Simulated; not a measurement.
# Si: a two-dimensional strain map

This session takes Si and sets out to map the energy over biaxial and axial strain.

Method: DFT r2SCAN, scalar-relativistic, plane waves, PAW.

1 further run of the same task is left out (set aside as unsound or not needed). Runs told in other sessions of the task aren't counted.

## Step 1: The system as given

The structure is cubic, space group Fd-3m (No. 227). Conventional cell: a = 5.444 Å, b = 5.444 Å, c = 5.444 Å, α = 90.00°, β = 90.00°, γ = 90.00°. Si (site symmetry -43m) is surrounded by 4 Si at 2.36 Å.

As a file:

```xyz
2
Lattice="0.0000 2.7221 2.7221 2.7221 0.0000 2.7221 2.7221 2.7221 0.0000" Properties=species:S:1:pos:R:3 pbc="T T T"
Si    2.7221    2.7221    2.7221
Si    4.0832    4.0832    4.0832
```

This cell was relaxed beforehand with the same method: volume 20.17 Å³/atom, gap on the mesh 0.78 eV.

## Step 2: The reference cell

Reference values: F = -1278.1301 eV; pressure 0.01 GPa; largest force 0.000 eV/Å; gap on the mesh 0.81 eV. It was computed beforehand with the settings of the runs below.

## Step 3: The scan: a two-dimensional strain map

The cell is strained by p along both x and y and by q along z, with fractional coordinates fixed.

## Step 4: At p = -0.080, q = -0.080

input.yaml

```yaml
crystal:
  lattice:
    - [0.0, 2.5043369141, 2.5043369141]
    - [2.5043369141, 0.0, 2.5043369141]
    - [2.5043369141, 2.5043369141, 0.0]
  atoms:
    - { symbol: Si, position: [0.5, 0.5, 0.5] }
    - { symbol: Si, position: [0.75, 0.75, 0.75] }
basis:
  ecutwfc: 500
kpoints:
  mp_grid: { grid: [8, 8, 8] }
hamiltonian:
  xc: r2scan
scf:
  occupations: { method: gaussian, width: 0.05 }
output:
  forces: true
  stress: true
  eigenvalues: true
```

Launch:

```sh
dft run input.yaml --threads 2 --pin off --max-ram 5120MiB --backend cpu --events-out ev --progress --plain --runs-dir out
```

The program printed, cut to the lines that bear on the results:

```text
Warning: RAYON_NUM_THREADS=2 ignored (pool sized by the plan → 2); use --threads N
[...]
Pseudopotentials: kind: paw
Pseudopotential: Si, paw, valence charge 4, recommended cutoff 500 eV (meta_gga), Si.paw
Functional definition: r2SCAN
[...]
Crystal: 2 atoms, lattice volume = 31.413 Å³
Basis set: ecut = 500 eV, 821 PW (Γ), exchange–correlation on 108×108×108 points (64 copies of the dense FFT grid, shifted against one another)
Bands: 8, of which v1, the nominal top of the filled ones, is band 4 counted from 1 (3 counted from 0)
Symmetry: 48 space group operations
Space group: Fd-3m (ITA 227), of the structure as read, at distance tolerance 3.2e-5 Å
k-points: 29 of 512
[...]
SCF converged after 6 iterations
Free energy (F): -1277.217798 eV
[...]
E sigma→0 (E₀):  -1277.217798 eV
Entropy (-TS):   -0.000000 eV (-0.000 meV/atom)
Fermi energy:    9.185681 eV
[...]
--- Forces (eV/Å), atoms counted from 1 ---
  atom   1  Si     0.00000000     0.00000000     0.00000000
  atom   2  Si     0.00000000     0.00000000    -0.00000000
[...]
--- Stress (GPa, compression-positive) ---
       40.311408      -0.000000       0.000000
       -0.000000      40.311408       0.000000
        0.000000      -0.000000      40.311408
  P = ⅓ Tr σ = 40.3114 GPa (403.114 kbar)
--- Band table (eV; the first three rows and the last of 29) ---
  k-point 0: bands = ["-5.4357", "9.0350", "9.0350", "9.0350", "11.8325", "11.8325", "11.8325", "16.1999"]
[...]
```

It took 0.79 s on 2 threads of Arm Neoverse V2, shared host; peak memory 0.34 GiB.

## Step 5: At p = -0.080, q = 0.000

Changes to input.yaml since step 4:

```diff
@@ -2,4 +2,4 @@
   lattice:
-    - [0.0, 2.5043369141, 2.5043369141]
-    - [2.5043369141, 0.0, 2.5043369141]
+    - [0.0, 2.5043369141, 2.7221053414]
+    - [2.5043369141, 0.0, 2.7221053414]
     - [2.5043369141, 2.5043369141, 0.0]
```

Launch:

```sh
dft run input.yaml --threads 2 --pin off --max-ram 5120MiB --backend cpu --events-out ev --progress --plain --runs-dir out
```

The program printed, cut to the lines that bear on the results:

```text
[...]
SCF converged after 6 iterations
Free energy (F): -1277.691331 eV
[...]
E sigma→0 (E₀):  -1277.691172 eV
Entropy (-TS):   -0.000317 eV (-0.158 meV/atom)
Fermi energy:    8.216280 eV
[...]
--- Forces (eV/Å), atoms counted from 1 ---
  atom   1  Si    -0.00000000    -0.00000000     0.00000000
  atom   2  Si    -0.00000000    -0.00000000     0.00000000
[...]
--- Stress (GPa, compression-positive) ---
       25.531423       0.000000       0.000000
        0.000000      25.531423       0.000000
        0.000000       0.000000      15.816240
  P = ⅓ Tr σ = 22.2930 GPa (222.930 kbar)
--- Band table (eV; the first three rows and the last of 59) ---
  k-point 0: bands = ["-5.7785", "7.4891", "8.2402", "8.2402", "10.7170", "10.7170", "10.9993", "13.7774"]
[...]
```

Run time: 1.2 s. Hardware: 2 threads of Arm Neoverse V2, shared host; peak memory 0.36 GiB.

## Step 6: Point p = -0.080, q = 0.080

Changes to input.yaml since step 5:

```diff
@@ -2,4 +2,4 @@
   lattice:
-    - [0.0, 2.5043369141, 2.7221053414]
-    - [2.5043369141, 0.0, 2.7221053414]
+    - [0.0, 2.5043369141, 2.9398737687]
+    - [2.5043369141, 0.0, 2.9398737687]
     - [2.5043369141, 2.5043369141, 0.0]
```

Launch:

```sh
dft run input.yaml --threads 2 --pin off --max-ram 5120MiB --backend cpu --events-out ev --progress --plain --runs-dir out
```

The program printed, cut to the lines that bear on the results:

```text
[...]
SCF converged after 6 iterations
Free energy (F): -1277.779578 eV
[...]
E sigma→0 (E₀):  -1277.779411 eV
Entropy (-TS):   -0.000334 eV (-0.167 meV/atom)
Fermi energy:    7.434709 eV
[...]
--- Forces (eV/Å), atoms counted from 1 ---
  atom   1  Si     0.00000000    -0.00000000     0.00000000
  atom   2  Si    -0.00000000     0.00000000     0.00000000
[...]
--- Stress (GPa, compression-positive) ---
       16.141295       0.000000       0.000000
        0.000000      16.141295       0.000000
        0.000000       0.000000      -4.804361
  P = ⅓ Tr σ = 9.1594 GPa (91.594 kbar)
--- Band table (eV; the first three rows and the last of 59) ---
  k-point 0: bands = ["-6.0557", "6.0945", "7.6286", "7.6286", "9.8102", "9.8102", "10.3701", "11.3039"]
[...]
```

Wall time 1.6 s (2 threads of Arm Neoverse V2, shared host); peak memory 0.39 GiB.

## Step 7: Point p = 0.000, q = -0.080

Changes to input.yaml since step 6:

```diff
@@ -2,5 +2,5 @@
   lattice:
-    - [0.0, 2.5043369141, 2.9398737687]
-    - [2.5043369141, 0.0, 2.9398737687]
-    - [2.5043369141, 2.5043369141, 0.0]
+    - [0.0, 2.7221053414, 2.5043369141]
+    - [2.7221053414, 0.0, 2.5043369141]
+    - [2.7221053414, 2.7221053414, 0.0]
   atoms:
```

Launch:

```sh
dft run input.yaml --threads 2 --pin off --max-ram 5120MiB --backend cpu --events-out ev --progress --plain --runs-dir out
```

The program printed, cut to the lines that bear on the results:

```text
[...]
SCF converged after 6 iterations
Free energy (F): -1277.989630 eV
[...]
E sigma→0 (E₀):  -1277.989575 eV
Entropy (-TS):   -0.000110 eV (-0.055 meV/atom)
Fermi energy:    7.121399 eV
[...]
--- Forces (eV/Å), atoms counted from 1 ---
  atom   1  Si     0.00000000    -0.00000000     0.00000000
  atom   2  Si    -0.00000000     0.00000000     0.00000000
[...]
--- Stress (GPa, compression-positive) ---
        6.851210       0.000000       0.000000
        0.000000       6.851210       0.000000
        0.000000       0.000000      14.105591
  P = ⅓ Tr σ = 9.2693 GPa (92.693 kbar)
--- Band table (eV; the first three rows and the last of 59) ---
  k-point 0: bands = ["-6.0997", "6.8084", "6.8084", "7.3977", "9.5862", "9.9153", "9.9153", "11.8473"]
[...]
```

It took 1.6 s on 2 threads of Arm Neoverse V2, shared host; peak memory 0.38 GiB.

## Step 8: p = 0.000, q = 0.080

Changes to input.yaml since step 7:

```diff
@@ -2,4 +2,4 @@
   lattice:
-    - [0.0, 2.7221053414, 2.5043369141]
-    - [2.7221053414, 0.0, 2.5043369141]
+    - [0.0, 2.7221053414, 2.9398737687]
+    - [2.7221053414, 0.0, 2.9398737687]
     - [2.7221053414, 2.7221053414, 0.0]
```

Launch:

```sh
dft run input.yaml --threads 2 --pin off --max-ram 5120MiB --backend cpu --events-out ev --progress --plain --runs-dir out
```

The program printed, cut to the lines that bear on the results:

```text
[...]
SCF converged after 6 iterations
Free energy (F): -1278.002154 eV
[...]
E sigma→0 (E₀):  -1278.002154 eV
Fermi energy:    5.756464 eV
[...]
--- Forces (eV/Å), atoms counted from 1 ---
  atom   1  Si    -0.00000000     0.00000000     0.00000000
  atom   2  Si     0.00000000     0.00000000     0.00000000
[...]
--- Stress (GPa, compression-positive) ---
       -3.469440       0.000000       0.000000
        0.000000      -3.469440       0.000000
        0.000000       0.000000     -12.326629
  P = ⅓ Tr σ = -6.4218 GPa (-64.218 kbar)
--- Band table (eV; the first three rows and the last of 59) ---
  k-point 0: bands = ["-6.6495", "4.9024", "5.5113", "5.5113", "7.9269", "7.9269", "8.1752", "8.2420"]
[...]
```

Wall time 1.5 s (2 threads of Arm Neoverse V2, shared host); peak memory 0.41 GiB.

## Step 9: At p = 0.080, q = -0.080

Changes to input.yaml since step 8:

```diff
@@ -2,5 +2,5 @@
   lattice:
-    - [0.0, 2.7221053414, 2.9398737687]
-    - [2.7221053414, 0.0, 2.9398737687]
-    - [2.7221053414, 2.7221053414, 0.0]
+    - [0.0, 2.9398737687, 2.5043369141]
+    - [2.9398737687, 0.0, 2.5043369141]
+    - [2.9398737687, 2.9398737687, 0.0]
   atoms:
```

Launch:

```sh
dft run input.yaml --threads 2 --pin off --max-ram 5120MiB --backend cpu --events-out ev --progress --plain --runs-dir out
```

The program printed, cut to the lines that bear on the results:

```text
Warning: RAYON_NUM_THREADS=2 ignored (pool sized by the plan → 2); use --threads N
[...]
[... 3 set-up lines as earlier in the session ...]
[...]
Crystal: 2 atoms, lattice volume = 43.289 Å³
Basis set: ecut = 500 eV, 1073 PW (Γ), exchange–correlation on 120×120×128 points (64 copies of the dense FFT grid, shifted against one another)
[...]
--- Forces (eV/Å), atoms counted from 1 ---
  atom   1  Si    -0.00000000     0.00000000     0.00000000
  atom   2  Si     0.00000000     0.00000000    -0.00000000
[...]
--- Stress (GPa, compression-positive) ---
      -10.644521       0.000000      -0.000000
        0.000000     -10.644521      -0.000000
       -0.000000      -0.000000       1.869054
  P = ⅓ Tr σ = -6.4733 GPa (-64.733 kbar)
--- Band table (eV; the first three rows and the last of 59) ---
  k-point 0: bands = ["-6.6004", "5.0798", "5.0798", "6.0609", "7.7525", "8.1694", "8.4490", "8.4490"]
[...]
```

Run time: 1.7 s. Hardware: 2 threads of Arm Neoverse V2, shared host; peak memory 0.42 GiB.

## Step 10: At p = 0.080, q = 0.000

Changes to input.yaml since step 9:

```diff
@@ -2,4 +2,4 @@
   lattice:
-    - [0.0, 2.9398737687, 2.5043369141]
-    - [2.9398737687, 0.0, 2.5043369141]
+    - [0.0, 2.9398737687, 2.7221053414]
+    - [2.9398737687, 0.0, 2.7221053414]
     - [2.9398737687, 2.9398737687, 0.0]
```

Launch:

```sh
dft run input.yaml --threads 2 --pin off --max-ram 5120MiB --backend cpu --events-out ev --progress --plain --runs-dir out
```

The program printed, cut to the lines that bear on the results:

```text
[...]
SCF converged after 6 iterations
Free energy (F): -1277.819600 eV
[...]
E sigma→0 (E₀):  -1277.819600 eV
Entropy (-TS):   -0.000001 eV (-0.000 meV/atom)
Fermi energy:    5.020900 eV
[...]
--- Forces (eV/Å), atoms counted from 1 ---
  atom   1  Si    -0.00000000    -0.00000000     0.00000000
  atom   2  Si    -0.00000000     0.00000000     0.00000000
[...]
--- Stress (GPa, compression-positive) ---
      -13.019518       0.000000       0.000000
        0.000000     -13.019518       0.000000
        0.000000       0.000000      -6.210031
  P = ⅓ Tr σ = -10.7497 GPa (-107.497 kbar)
--- Band table (eV; the first three rows and the last of 59) ---
  k-point 0: bands = ["-6.8855", "4.4146", "4.4146", "4.9061", "6.6098", "7.0321", "7.3701", "7.3701"]
[...]
```

Run time: 1.9 s. Hardware: 2 threads of Arm Neoverse V2, shared host; peak memory 0.43 GiB.

## Step 11: Point p = 0.080, q = 0.080

Changes to input.yaml since step 10:

```diff
@@ -2,4 +2,4 @@
   lattice:
-    - [0.0, 2.9398737687, 2.7221053414]
-    - [2.9398737687, 0.0, 2.7221053414]
+    - [0.0, 2.9398737687, 2.9398737687]
+    - [2.9398737687, 0.0, 2.9398737687]
     - [2.9398737687, 2.9398737687, 0.0]
```

Launch:

```sh
dft run input.yaml --threads 2 --pin off --max-ram 5120MiB --backend cpu --events-out ev --progress --plain --runs-dir out
```

The program printed, cut to the lines that bear on the results:

```text
[...]
SCF converged after 6 iterations
Free energy (F): -1277.585727 eV
[...]
E sigma→0 (E₀):  -1277.585727 eV
Fermi energy:    4.382537 eV
[...]
--- Forces (eV/Å), atoms counted from 1 ---
  atom   1  Si    -0.00000000    -0.00000000     0.00000000
  atom   2  Si    -0.00000000    -0.00000000     0.00000000
[...]
--- Stress (GPa, compression-positive) ---
      -13.476510      -0.000000      -0.000000
       -0.000000     -13.476510       0.000000
       -0.000000      -0.000000     -13.476510
  P = ⅓ Tr σ = -13.4765 GPa (-134.765 kbar)
--- Band table (eV; the first three rows and the last of 29) ---
  k-point 0: bands = ["-7.1156", "3.8897", "3.8897", "3.8897", "5.1735", "6.4958", "6.4958", "6.4958"]
[...]
```

Run time: 1.1 s. Hardware: 2 threads of Arm Neoverse V2, shared host; peak memory 0.42 GiB.

## Step 12: At p = -0.080, q = -0.040

Changes to input.yaml since step 11:

```diff
@@ -2,5 +2,5 @@
   lattice:
-    - [0.0, 2.9398737687, 2.9398737687]
-    - [2.9398737687, 0.0, 2.9398737687]
-    - [2.9398737687, 2.9398737687, 0.0]
+    - [0.0, 2.5043369141, 2.6132211277]
+    - [2.5043369141, 0.0, 2.6132211277]
+    - [2.5043369141, 2.5043369141, 0.0]
   atoms:
```

Launch:

```sh
dft run input.yaml --threads 2 --pin off --max-ram 5120MiB --backend cpu --events-out ev --progress --plain --runs-dir out
```

The program printed, cut to the lines that bear on the results:

```text
[...]
SCF converged after 6 iterations
Free energy (F): -1277.506879 eV
[...]
E sigma→0 (E₀):  -1277.506862 eV
Entropy (-TS):   -0.000034 eV (-0.017 meV/atom)
Fermi energy:    8.681189 eV
[...]
--- Forces (eV/Å), atoms counted from 1 ---
  atom   1  Si     0.00000000    -0.00000000     0.00000000
  atom   2  Si     0.00000000    -0.00000000     0.00000000
[...]
--- Stress (GPa, compression-positive) ---
       32.134193       0.000000       0.000000
        0.000000      32.134193       0.000000
        0.000000       0.000000      27.628270
  P = ⅓ Tr σ = 30.6322 GPa (306.322 kbar)
--- Band table (eV; the first three rows and the last of 59) ---
  k-point 0: bands = ["-5.6159", "8.2427", "8.6114", "8.6114", "11.2447", "11.2447", "11.3858", "15.0118"]
[...]
```

Wall time 1.2 s (2 threads of Arm Neoverse V2, shared host); peak memory 0.36 GiB.

## Step 13: Point p = -0.080, q = 0.040

Changes to input.yaml since step 12:

```diff
@@ -2,4 +2,4 @@
   lattice:
-    - [0.0, 2.5043369141, 2.6132211277]
-    - [2.5043369141, 0.0, 2.6132211277]
+    - [0.0, 2.5043369141, 2.8309895551]
+    - [2.5043369141, 0.0, 2.8309895551]
     - [2.5043369141, 2.5043369141, 0.0]
```

Launch:

```sh
dft run input.yaml --threads 2 --pin off --max-ram 5120MiB --backend cpu --events-out ev --progress --plain --runs-dir out
```

The program printed, cut to the lines that bear on the results:

```text
[...]
SCF converged after 6 iterations
Free energy (F): -1277.779186 eV
[...]
E sigma→0 (E₀):  -1277.778984 eV
Entropy (-TS):   -0.000404 eV (-0.202 meV/atom)
Fermi energy:    7.790408 eV
[...]
--- Forces (eV/Å), atoms counted from 1 ---
  atom   1  Si     0.00000000     0.00000000     0.00000000
  atom   2  Si     0.00000000     0.00000000     0.00000000
[...]
--- Stress (GPa, compression-positive) ---
       20.241221       0.000000       0.000000
        0.000000      20.241221       0.000000
        0.000000       0.000000       5.020092
  P = ⅓ Tr σ = 15.1675 GPa (151.675 kbar)
--- Band table (eV; the first three rows and the last of 59) ---
  k-point 0: bands = ["-5.9249", "6.7726", "7.9144", "7.9144", "10.2409", "10.2409", "10.6632", "12.5286"]
[...]
```

Run time: 1.5 s. Hardware: 2 threads of Arm Neoverse V2, shared host; peak memory 0.38 GiB.

## Step 14: At p = -0.040, q = -0.080

Changes to input.yaml since step 13:

```diff
@@ -2,5 +2,5 @@
   lattice:
-    - [0.0, 2.5043369141, 2.8309895551]
-    - [2.5043369141, 0.0, 2.8309895551]
-    - [2.5043369141, 2.5043369141, 0.0]
+    - [0.0, 2.6132211277, 2.5043369141]
+    - [2.6132211277, 0.0, 2.5043369141]
+    - [2.6132211277, 2.6132211277, 0.0]
   atoms:
```

Launch:

```sh
dft run input.yaml --threads 2 --pin off --max-ram 5120MiB --backend cpu --events-out ev --progress --plain --runs-dir out
```

The program printed, cut to the lines that bear on the results:

```text
Warning: RAYON_NUM_THREADS=2 ignored (pool sized by the plan → 2); use --threads N
[...]
[... 3 set-up lines as earlier in the session ...]
[...]
Crystal: 2 atoms, lattice volume = 34.204 Å³
Basis set: ecut = 500 eV, 877 PW (Γ), exchange–correlation on 108×108×108 points (64 copies of the dense FFT grid, shifted against one another)
[...]
--- Forces (eV/Å), atoms counted from 1 ---
  atom   1  Si     0.00000000    -0.00000000     0.00000000
  atom   2  Si    -0.00000000     0.00000000     0.00000000
[...]
--- Stress (GPa, compression-positive) ---
       21.104177       0.000000       0.000000
        0.000000      21.104177       0.000000
        0.000000       0.000000      24.792883
  P = ⅓ Tr σ = 22.3337 GPa (223.337 kbar)
--- Band table (eV; the first three rows and the last of 59) ---
  k-point 0: bands = ["-5.7919", "7.8480", "7.8480", "8.1731", "10.6508", "10.8055", "10.8055", "13.9373"]
[...]
```

Wall time 1.2 s (2 threads of Arm Neoverse V2, shared host); peak memory 0.36 GiB.

## Step 15: p = -0.040, q = 0.000

Changes to input.yaml since step 14:

```diff
@@ -2,4 +2,4 @@
   lattice:
-    - [0.0, 2.6132211277, 2.5043369141]
-    - [2.6132211277, 0.0, 2.5043369141]
+    - [0.0, 2.6132211277, 2.7221053414]
+    - [2.6132211277, 0.0, 2.7221053414]
     - [2.6132211277, 2.6132211277, 0.0]
```

Launch:

```sh
dft run input.yaml --threads 2 --pin off --max-ram 5120MiB --backend cpu --events-out ev --progress --plain --runs-dir out
```

The program printed, cut to the lines that bear on the results:

```text
[...]
SCF converged after 6 iterations
Free energy (F): -1278.029129 eV
[...]
E sigma→0 (E₀):  -1278.029129 eV
Fermi energy:    7.299006 eV
[...]
--- Forces (eV/Å), atoms counted from 1 ---
  atom   1  Si     0.00000000    -0.00000000     0.00000000
  atom   2  Si     0.00000000    -0.00000000     0.00000000
[...]
--- Stress (GPa, compression-positive) ---
       10.876017       0.000000       0.000000
        0.000000      10.876017       0.000000
        0.000000      -0.000000       6.226107
  P = ⅓ Tr σ = 9.3260 GPa (93.260 kbar)
--- Band table (eV; the first three rows and the last of 59) ---
  k-point 0: bands = ["-6.1126", "6.7508", "7.0860", "7.0860", "9.6991", "9.6991", "9.8523", "11.8545"]
[...]
```

It took 1.6 s on 2 threads of Arm Neoverse V2, shared host; peak memory 0.39 GiB.

## Step 16: At p = -0.040, q = 0.080

Changes to input.yaml since step 15:

```diff
@@ -2,4 +2,4 @@
   lattice:
-    - [0.0, 2.6132211277, 2.7221053414]
-    - [2.6132211277, 0.0, 2.7221053414]
+    - [0.0, 2.6132211277, 2.9398737687]
+    - [2.6132211277, 0.0, 2.9398737687]
     - [2.6132211277, 2.6132211277, 0.0]
```

Launch:

```sh
dft run input.yaml --threads 2 --pin off --max-ram 5120MiB --backend cpu --events-out ev --progress --plain --runs-dir out
```

The program printed, cut to the lines that bear on the results:

```text
[...]
SCF converged after 6 iterations
Free energy (F): -1277.990756 eV
[...]
E sigma→0 (E₀):  -1277.990715 eV
Entropy (-TS):   -0.000083 eV (-0.041 meV/atom)
Fermi energy:    6.551964 eV
[...]
--- Forces (eV/Å), atoms counted from 1 ---
  atom   1  Si    -0.00000000     0.00000000     0.00000000
  atom   2  Si    -0.00000000    -0.00000000     0.00000000
[...]
--- Stress (GPa, compression-positive) ---
        5.061481       0.000000       0.000000
        0.000000       5.061481       0.000000
        0.000000       0.000000      -9.848714
  P = ⅓ Tr σ = 0.0914 GPa (0.914 kbar)
--- Band table (eV; the first three rows and the last of 59) ---
  k-point 0: bands = ["-6.3671", "5.4788", "6.5007", "6.5007", "8.8035", "8.8035", "9.2553", "9.7956"]
[...]
```

It took 1.6 s on 2 threads of Arm Neoverse V2, shared host; peak memory 0.39 GiB.

## Step 17: p = 0.000, q = -0.040

Changes to input.yaml since step 16:

```diff
@@ -2,5 +2,5 @@
   lattice:
-    - [0.0, 2.6132211277, 2.9398737687]
-    - [2.6132211277, 0.0, 2.9398737687]
-    - [2.6132211277, 2.6132211277, 0.0]
+    - [0.0, 2.7221053414, 2.6132211277]
+    - [2.7221053414, 0.0, 2.6132211277]
+    - [2.7221053414, 2.7221053414, 0.0]
   atoms:
```

Launch:

```sh
dft run input.yaml --threads 2 --pin off --max-ram 5120MiB --backend cpu --events-out ev --progress --plain --runs-dir out
```

The program printed, cut to the lines that bear on the results:

```text
Warning: RAYON_NUM_THREADS=2 ignored (pool sized by the plan → 2); use --threads N
[...]
[... 3 set-up lines as earlier in the session ...]
[...]
Crystal: 2 atoms, lattice volume = 38.727 Å³
Basis set: ecut = 500 eV, 957 PW (Γ), exchange–correlation on 120×120×120 points (64 copies of the dense FFT grid, shifted against one another)
[...]
--- Forces (eV/Å), atoms counted from 1 ---
  atom   1  Si    -0.00000000    -0.00000000     0.00000000
  atom   2  Si     0.00000000    -0.00000000    -0.00000000
[...]
--- Stress (GPa, compression-positive) ---
        2.910859       0.000000      -0.000000
        0.000000       2.910859      -0.000000
       -0.000000      -0.000000       6.963039
  P = ⅓ Tr σ = 4.2616 GPa (42.616 kbar)
--- Band table (eV; the first three rows and the last of 59) ---
  k-point 0: bands = ["-6.2608", "6.4200", "6.4200", "6.7179", "9.1727", "9.3359", "9.3359", "10.8895"]
[...]
```

Wall time 1.4 s (2 threads of Arm Neoverse V2, shared host); peak memory 0.4 GiB.

(Part 1 of 2 ends here.)
